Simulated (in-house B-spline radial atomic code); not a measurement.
# Hs³⁺: excited configurations

Wanted: excitation energies of Hs³⁺ as differences of total energies (ΔSCF).

Method: Dirac-Hartree-Fock, average of configuration, Fermi nucleus, basis-set limit. Code: in-house B-spline radial atomic code version 1.

**1. The atom as given**

* element: hassium (Z = 108)
* charge: +3
* electrons: 105
* configuration: [Rn] 5f14 6d4 7s1
* Hamiltonian: Dirac-Coulomb
* nucleus: Fermi, rms radius 5.967 fm

Outer shells as boxes (Hund's rule):

[Rn] 5f14 6d4 7s1
```
[Rn] core
5f [↑↓][↑↓][↑↓][↑↓][↑↓][↑↓][↑↓]
6d [↑ ][↑ ][↑ ][↑ ][  ]
7s [↑ ]
```

The boxes draw the filling by Hund's rule, which heavy ions in jj coupling don't follow; these runs average over all states of the configuration.

Settings, as recorded:

```ini
Z = 108
electrons = 105.0
configuration = [Rn] 5f14 6d4 7s1
hamiltonian = dirac
method = hf
spin_polarised = False
nucleus = fermi
rms_radius = 5.966643181944908
mass_number = 269
atomic_mass = 269.133649
speed_of_light = 137.035999084
```

This reference run was done before. Its total energy is -42835.659072 hartree, and its levels are (the highest eight at most):

| orbital | occupation | energy (eV) | <r> (bohr) |
| --- | --- | --- | --- |
| 6s1/2 | 2 | -152.76 | 1.037 |
| 6p1/2 | 2 | -115.29 | 1.114 |
| 5f5/2 | 6 | -90.107 | 0.7870 |
| 5f7/2 | 8 | -85.396 | 0.8067 |
| 6p3/2 | 4 | -81.682 | 1.344 |
| 6d3/2 | 1.6 | -40.470 | 1.745 |
| 6d5/2 | 2.4 | -38.341 | 1.838 |
| 7s1/2 | 1 | -36.414 | 2.431 |

**2. Configuration [Xe] 4f14 5d10 5f14 6s2 6p4 6d4 7s1 9f1 9g1**

Settings: those of step 1 with these lines changed.

```diff
@@ -2,3 +2,3 @@
 electrons = 105.0
-configuration = [Rn] 5f14 6d4 7s1
+configuration = [Xe] 4f14 5d10 5f14 6s2 6p4 6d4 7s1 9f1 9g1
 hamiltonian = dirac
```

From the run's result record (rounded, not every field):

```text
{
  "status": "converged",
  "scf [iteration, energy, orbital gradient]": [
    [1, -42820.0883282, 3.5],
    [2, -42828.2960371, 0.279],
    [3, -42828.7091615, 0.11],
    [4, -42828.7642918, 0.0441],
    [5, -42828.772198, 0.00979],
    [6, -42828.7728477, 0.000715],
    [7, -42828.7728518, 0.000139],
    [8, -42828.7728522, 3.37e-05],
    [9, -42828.7728522, 6.68e-07]
  ],
  "energy [hartree]": {"total": -42828.7728522, "kinetic": 58740.4458006, "nuclear": -116185.754993, "coulomb": 15241.6069191, "exact_exchange": -625.070578403},
  "breit [hartree]": {"gaunt": 76.79585, "retardation": -7.861401, "frequency_dependence": -2.163178},
  "qed [hartree]": {"self_energy": 71.52183, "uehling": -23.73398, "wichmann_kroll": 1.466108},
  "recoil [hartree]": 0.04417643,
  "total_with_corrections [hartree]": -42712.7034518,
  "orbitals [hartree, bohr; first row names the columns]": [
    ["name", "occ", "eps", "<r>"],
    ["1s1/2", 2.0, -6414.477, 0.010518],
    ["2s1/2", 2.0, -1290.4037, 0.043178],
    ["2p1/2", 2.0, -1252.1064, 0.033924],
    ["2p3/2", 4.0, -927.29361, 0.046567],
    ["3s1/2", 2.0, -347.46733, 0.11381],
    ["3p1/2", 2.0, -329.52522, 0.10572],
    ["3p3/2", 4.0, -251.07067, 0.12818],
    ["3d3/2", 4.0, -223.62564, 0.10963],
    ["3d5/2", 6.0, -209.69048, 0.11587],
    ["4s1/2", 2.0, -100.61366, 0.24462],
    ["4p1/2", 2.0, -92.005046, 0.2407],
    ["4p3/2", 4.0, -69.774029, 0.28133],
    ["4d3/2", 4.0, -56.429129, 0.27348],
    ["4d5/2", 6.0, -52.682693, 0.28472],
    ["5s1/2", 2.0, -27.426651, 0.49152],
    ["5p1/2", 2.0, -23.619836, 0.50271],
    ["5p3/2", 4.0, -17.524687, 0.58373],
    ["4f5/2", 6.0, -35.149839, 0.26483],
    ["4f7/2", 8.0, -34.078607, 0.27008],
    ["5d3/2", 4.0, -11.922604, 0.62355],
    ["5d5/2", 6.0, -11.022085, 0.6495],
    ["5f5/2", 6.0, -4.4093454, 0.77745],
    ["5f7/2", 8.0, -4.2382, 0.7956],
    ["6s1/2", 2.0, -6.5650641, 1.0224],
    ["6p1/2", 1.3333, -5.2440422, 1.0956],
    ["6p3/2", 2.6667, -3.9706642, 1.3027],
    ["6d3/2", 1.6, -2.3311501, 1.613],
    ["6d5/2", 2.4, -2.2235446, 1.6863],
    ["7s1/2", 1.0, -2.017294, 2.2086],
    ["9f5/2", 0.42857, -0.21960277, 13.311],
    ["9f7/2", 0.57143, -0.21881415, 13.363],
    ["9g7/2", 0.44444, -0.11089503, 24.648],
    ["9g9/2", 0.55556, -0.11096594, 24.628]
  ],
  "sum_r [bohr^k]": {"-1": 1076.402, "1": 86.63209, "2": 931.666},
  "energy_minus_base [hartree]": 6.88622027,
  "energy_minus_base_with_corrections [hartree]": 6.86638317
}
```

It took 4.5 s on 1 thread, shared host.

energy_minus_base is the energy less that of the reference run.

**3. [Xe] 4f14 5d9 5f14 6s2 6p6 6d5 9f1**

Settings: those of step 2 with these lines changed.

```diff
@@ -2,3 +2,3 @@
 electrons = 105.0
-configuration = [Xe] 4f14 5d10 5f14 6s2 6p4 6d4 7s1 9f1 9g1
+configuration = [Xe] 4f14 5d9 5f14 6s2 6p6 6d5 9f1
 hamiltonian = dirac
```

From the record:

```text
{
  "status": "converged",
  "scf [iteration, energy, orbital gradient]": [
    [1, -42817.4363347, 3.49],
    [2, -42825.3817539, 0.279],
    [3, -42825.8716757, 0.116],
    [4, -42825.9300163, 0.0464],
    [5, -42825.9381784, 0.0106],
    [6, -42825.9388904, 0.000744],
    [7, -42825.9388963, 0.000238],
    [8, -42825.9388974, 7.4e-05],
    [9, -42825.9388975, 1e-06]
  ],
  "energy [hartree]": {"total": -42825.9388975, "kinetic": 58740.2215418, "nuclear": -116223.026168, "coulomb": 15281.9323151, "exact_exchange": -625.066586081},
  "breit [hartree]": {"gaunt": 76.8024, "retardation": -7.861913, "frequency_dependence": -2.164723},
  "qed [hartree]": {"self_energy": 71.52412, "uehling": -23.73401, "wichmann_kroll": 1.466141},
  "recoil [hartree]": 0.04418507,
  "total_with_corrections [hartree]": -42709.8626994,
  "orbitals [hartree, bohr; first row names the columns]": [
    ["name", "occ", "eps", "<r>"],
    ["1s1/2", 2.0, -6414.1454, 0.010518],
    ["2s1/2", 2.0, -1290.1036, 0.043178],
    ["2p1/2", 2.0, -1251.806, 0.033924],
    ["2p3/2", 4.0, -926.99544, 0.046567],
    ["3s1/2", 2.0, -347.14993, 0.11381],
    ["3p1/2", 2.0, -329.21347, 0.10572],
    ["3p3/2", 4.0, -250.75218, 0.12817],
    ["3d3/2", 4.0, -223.30857, 0.10963],
    ["3d5/2", 6.0, -209.37175, 0.11587],
    ["4s1/2", 2.0, -100.27322, 0.2446],
    ["4p1/2", 2.0, -91.667237, 0.24067],
    ["4p3/2", 4.0, -69.431652, 0.28126],
    ["4d3/2", 4.0, -56.078326, 0.2737],
    ["4d5/2", 6.0, -52.330214, 0.28496],
    ["5s1/2", 2.0, -27.01504, 0.49057],
    ["5p1/2", 2.0, -23.192649, 0.50106],
    ["5p3/2", 4.0, -17.056891, 0.58135],
    ["4f5/2", 6.0, -34.80555, 0.26472],
    ["4f7/2", 8.0, -33.733566, 0.26997],
    ["5d3/2", 3.6, -11.485666, 0.62107],
    ["5d5/2", 5.4, -10.574508, 0.64636],
    ["5f5/2", 6.0, -3.9095513, 0.77374],
    ["5f7/2", 8.0, -3.7301102, 0.79182],
    ["6s1/2", 2.0, -6.1330807, 1.0268],
    ["6p1/2", 2.0, -4.7441382, 1.0988],
    ["6p3/2", 4.0, -3.4577701, 1.3136],
    ["6d3/2", 2.0, -1.8624392, 1.6618],
    ["6d5/2", 3.0, -1.7685391, 1.7467],
    ["9f5/2", 0.42857, -0.16935659, 16.199],
    ["9f7/2", 0.57143, -0.16914534, 16.231]
  ],
  "sum_r [bohr^k]": {"-1": 1076.747, "1": 66.39378, "2": 346.4986},
  "energy_minus_base [hartree]": 9.72017499,
  "energy_minus_base_with_corrections [hartree]": 9.7071355
}
```

It took 1.9 s on 1 thread, shared host.

**4. Configuration [Xe] 4f14 5d10 5f14 6s2 6p5 6d3 7s1 7p1 8s1**

Settings: those of step 3 with these lines changed.

```diff
@@ -2,3 +2,3 @@
 electrons = 105.0
-configuration = [Xe] 4f14 5d9 5f14 6s2 6p6 6d5 9f1
+configuration = [Xe] 4f14 5d10 5f14 6s2 6p5 6d3 7s1 7p1 8s1
 hamiltonian = dirac
```

From the record:

```text
{
  "status": "converged",
  "scf [iteration, energy, orbital gradient]": [
    [1, -42824.5808996, 3.51],
    [2, -42831.5509273, 3.59],
    [3, -42827.1580981, 0.188],
    [4, -42832.0255813, 0.0929],
    [5, -42832.3743263, 0.059],
    [6, -42832.4138188, 0.0108],
    [7, -42832.4172955, 0.00697],
    [8, -42832.4178336, 0.00368],
    [9, -42832.4180535, 0.00109],
    [10, -42832.4180647, 6.6e-05],
    [11, -42832.4180648, 2.77e-06],
    [12, -42832.4180648, 1.27e-06],
    [13, -42832.4180648, 4.08e-07]
  ],
  "energy [hartree]": {"total": -42832.4180648, "kinetic": 58746.3385776, "nuclear": -116253.996101, "coulomb": 15301.0625253, "exact_exchange": -625.823066316},
  "breit [hartree]": {"gaunt": 76.80901, "retardation": -7.863082, "frequency_dependence": -2.163908},
  "qed [hartree]": {"self_energy": 71.52532, "uehling": -23.73475, "wichmann_kroll": 1.466167},
  "recoil [hartree]": 0.04417124,
  "total_with_corrections [hartree]": -42716.3351329,
  "orbitals [hartree, bohr; first row names the columns]": [
    ["name", "occ", "eps", "<r>"],
    ["1s1/2", 2.0, -6413.8584, 0.010518],
    ["2s1/2", 2.0, -1289.811, 0.043178],
    ["2p1/2", 2.0, -1251.5105, 0.033924],
    ["2p3/2", 4.0, -926.70302, 0.046567],
    ["3s1/2", 2.0, -346.8863, 0.11382],
    ["3p1/2", 2.0, -328.94482, 0.10572],
    ["3p3/2", 4.0, -250.49024, 0.12818],
    ["3d3/2", 4.0, -223.04304, 0.10963],
    ["3d5/2", 6.0, -209.10808, 0.11587],
    ["4s1/2", 2.0, -100.03517, 0.24462],
    ["4p1/2", 2.0, -91.427395, 0.2407],
    ["4p3/2", 4.0, -69.196274, 0.28132],
    ["4d3/2", 4.0, -55.848131, 0.27349],
    ["4d5/2", 6.0, -52.101593, 0.28473],
    ["5s1/2", 2.0, -26.853648, 0.49147],
    ["5p1/2", 2.0, -23.047142, 0.50265],
    ["5p3/2", 4.0, -16.952403, 0.58393],
    ["4f5/2", 6.0, -34.568992, 0.26484],
    ["4f7/2", 8.0, -33.497553, 0.27009],
    ["5d3/2", 4.0, -11.348168, 0.62442],
    ["5d5/2", 6.0, -10.446514, 0.65038],
    ["5f5/2", 6.0, -3.8452253, 0.78079],
    ["5f7/2", 8.0, -3.6733098, 0.79948],
    ["6s1/2", 2.0, -6.0759187, 1.0264],
    ["6p1/2", 1.6667, -4.7138173, 1.0991],
    ["6p3/2", 3.3333, -3.4456028, 1.3123],
    ["6d3/2", 1.2, -1.8640067, 1.6481],
    ["6d5/2", 1.8, -1.7655199, 1.7248],
    ["7s1/2", 1.0, -1.550562, 2.171],
    ["7p1/2", 0.33333, -1.2461623, 2.6048],
    ["7p3/2", 0.66667, -1.0437812, 3.0443],
    ["8s1/2", 1.0, -0.74541245, 4.7148]
  ],
  "sum_r [bohr^k]": {"-1": 1077.034, "1": 56.02456, "2": 79.71117},
  "energy_minus_base [hartree]": 3.24100766,
  "energy_minus_base_with_corrections [hartree]": 3.23470202
}
```

Wall time 2.4 s (1 thread, shared host).

**5. Run with [Xe] 4f14 5d10 5f13 6s2 6p5 6d4 7s1 7f1 9d1**

Settings: those of step 4 with these lines changed.

```diff
@@ -2,3 +2,3 @@
 electrons = 105.0
-configuration = [Xe] 4f14 5d10 5f14 6s2 6p5 6d3 7s1 7p1 8s1
+configuration = [Xe] 4f14 5d10 5f13 6s2 6p5 6d4 7s1 7f1 9d1
 hamiltonian = dirac
```

From the record:

```text
{
  "status": "converged",
  "scf [iteration, energy, orbital gradient]": [
    [1, -42820.3679155, 3.5],
    [2, -42828.9584297, 0.269],
    [3, -42829.3827108, 0.11],
    [4, -42829.4387621, 0.0445],
    [5, -42829.4473367, 0.00988],
    [6, -42829.4479707, 0.000664],
    [7, -42829.4479754, 0.000226],
    [8, -42829.4479763, 4.51e-05],
    [9, -42829.4479764, 8.8e-07]
  ],
  "energy [hartree]": {"total": -42829.4479764, "kinetic": 58744.0599601, "nuclear": -116187.95424, "coulomb": 15238.8891419, "exact_exchange": -624.44283812},
  "breit [hartree]": {"gaunt": 76.81498, "retardation": -7.86412, "frequency_dependence": -2.164182},
  "qed [hartree]": {"self_energy": 71.52676, "uehling": -23.73499, "wichmann_kroll": 1.466181},
  "recoil [hartree]": 0.04417647,
  "total_with_corrections [hartree]": -42713.3591595,
  "orbitals [hartree, bohr; first row names the columns]": [
    ["name", "occ", "eps", "<r>"],
    ["1s1/2", 2.0, -6414.4727, 0.010518],
    ["2s1/2", 2.0, -1290.4385, 0.043179],
    ["2p1/2", 2.0, -1252.1339, 0.033925],
    ["2p3/2", 4.0, -927.33265, 0.046568],
    ["3s1/2", 2.0, -347.53626, 0.11382],
    ["3p1/2", 2.0, -329.59261, 0.10572],
    ["3p3/2", 4.0, -251.14017, 0.12818],
    ["3d3/2", 4.0, -223.69022, 0.10963],
    ["3d5/2", 6.0, -209.75669, 0.11587],
    ["4s1/2", 2.0, -100.6796, 0.24461],
    ["4p1/2", 2.0, -92.071737, 0.24068],
    ["4p3/2", 4.0, -69.836961, 0.2813],
    ["4d3/2", 4.0, -56.489823, 0.27345],
    ["4d5/2", 6.0, -52.742648, 0.28468],
    ["5s1/2", 2.0, -27.473236, 0.49101],
    ["5p1/2", 2.0, -23.661487, 0.50203],
    ["5p3/2", 4.0, -17.545921, 0.58265],
    ["4f5/2", 6.0, -35.208282, 0.26502],
    ["4f7/2", 8.0, -34.136874, 0.27028],
    ["5d3/2", 4.0, -11.91865, 0.62202],
    ["5d5/2", 6.0, -11.010899, 0.64754],
    ["5f5/2", 5.5714, -4.3956663, 0.77027],
    ["5f7/2", 7.4286, -4.2200983, 0.78772],
    ["6s1/2", 2.0, -6.5513429, 1.0183],
    ["6p1/2", 1.6667, -5.1770599, 1.0885],
    ["6p3/2", 3.3333, -3.8682845, 1.2933],
    ["6d3/2", 1.6, -2.2195262, 1.594],
    ["6d5/2", 2.4, -2.1109787, 1.6672],
    ["7s1/2", 1.0, -1.8828774, 2.2013],
    ["7f5/2", 0.42857, -0.43094527, 6.0363],
    ["7f7/2", 0.57143, -0.42924627, 6.0698],
    ["9d3/2", 0.4, -0.26535697, 10.785],
    ["9d5/2", 0.6, -0.26087478, 10.981]
  ],
  "sum_r [bohr^k]": {"-1": 1076.422, "1": 65.80271, "2": 221.3198},
  "energy_minus_base [hartree]": 6.21109609,
  "energy_minus_base_with_corrections [hartree]": 6.21067542
}
```

Wall time 2.2 s (1 thread, shared host).

**6. The excitation energies**

| net move | configuration | energy above the reference (eV) | with Breit, QED, recoil (eV) | largest <r> (bohr) |
| --- | --- | --- | --- | --- |
| 6d, 6p → 7p, 8s | [Xe] 4f14 5d10 5f14 6s2 6p5 6d3 7s1 7p1 8s1 | 88.192 | 88.021 | 4.71 |
| 5f, 6p → 7f, 9d | [Xe] 4f14 5d10 5f13 6s2 6p5 6d4 7s1 7f1 9d1 | 169.01 | 169.00 | 11.0 |
| 2×6p → 9f, 9g | [Xe] 4f14 5d10 5f14 6s2 6p4 6d4 7s1 9f1 9g1 | 187.38 | 186.84 | 24.6 |
| 5d, 7s → 6d, 9f | [Xe] 4f14 5d9 5f14 6s2 6p6 6d5 9f1 | 264.50 | 264.14 | 16.2 |

The energies run from 88.192 eV (6d, 6p → 7p, 8s) to 264.50 eV (5d, 7s → 6d, 9f). Koopmans' estimate of the ionisation threshold is 36.414 eV; 4 configurations exceed it by over 2 % and could autoionise. Two partly filled shells share a symmetry and can mix in the average, which may lower the energy, for: 6d, 6p → 7p, 8s; 5f, 6p → 7f, 9d; 5d, 7s → 6d, 9f. These are averages over configurations, without correlation, not spectroscopic levels.
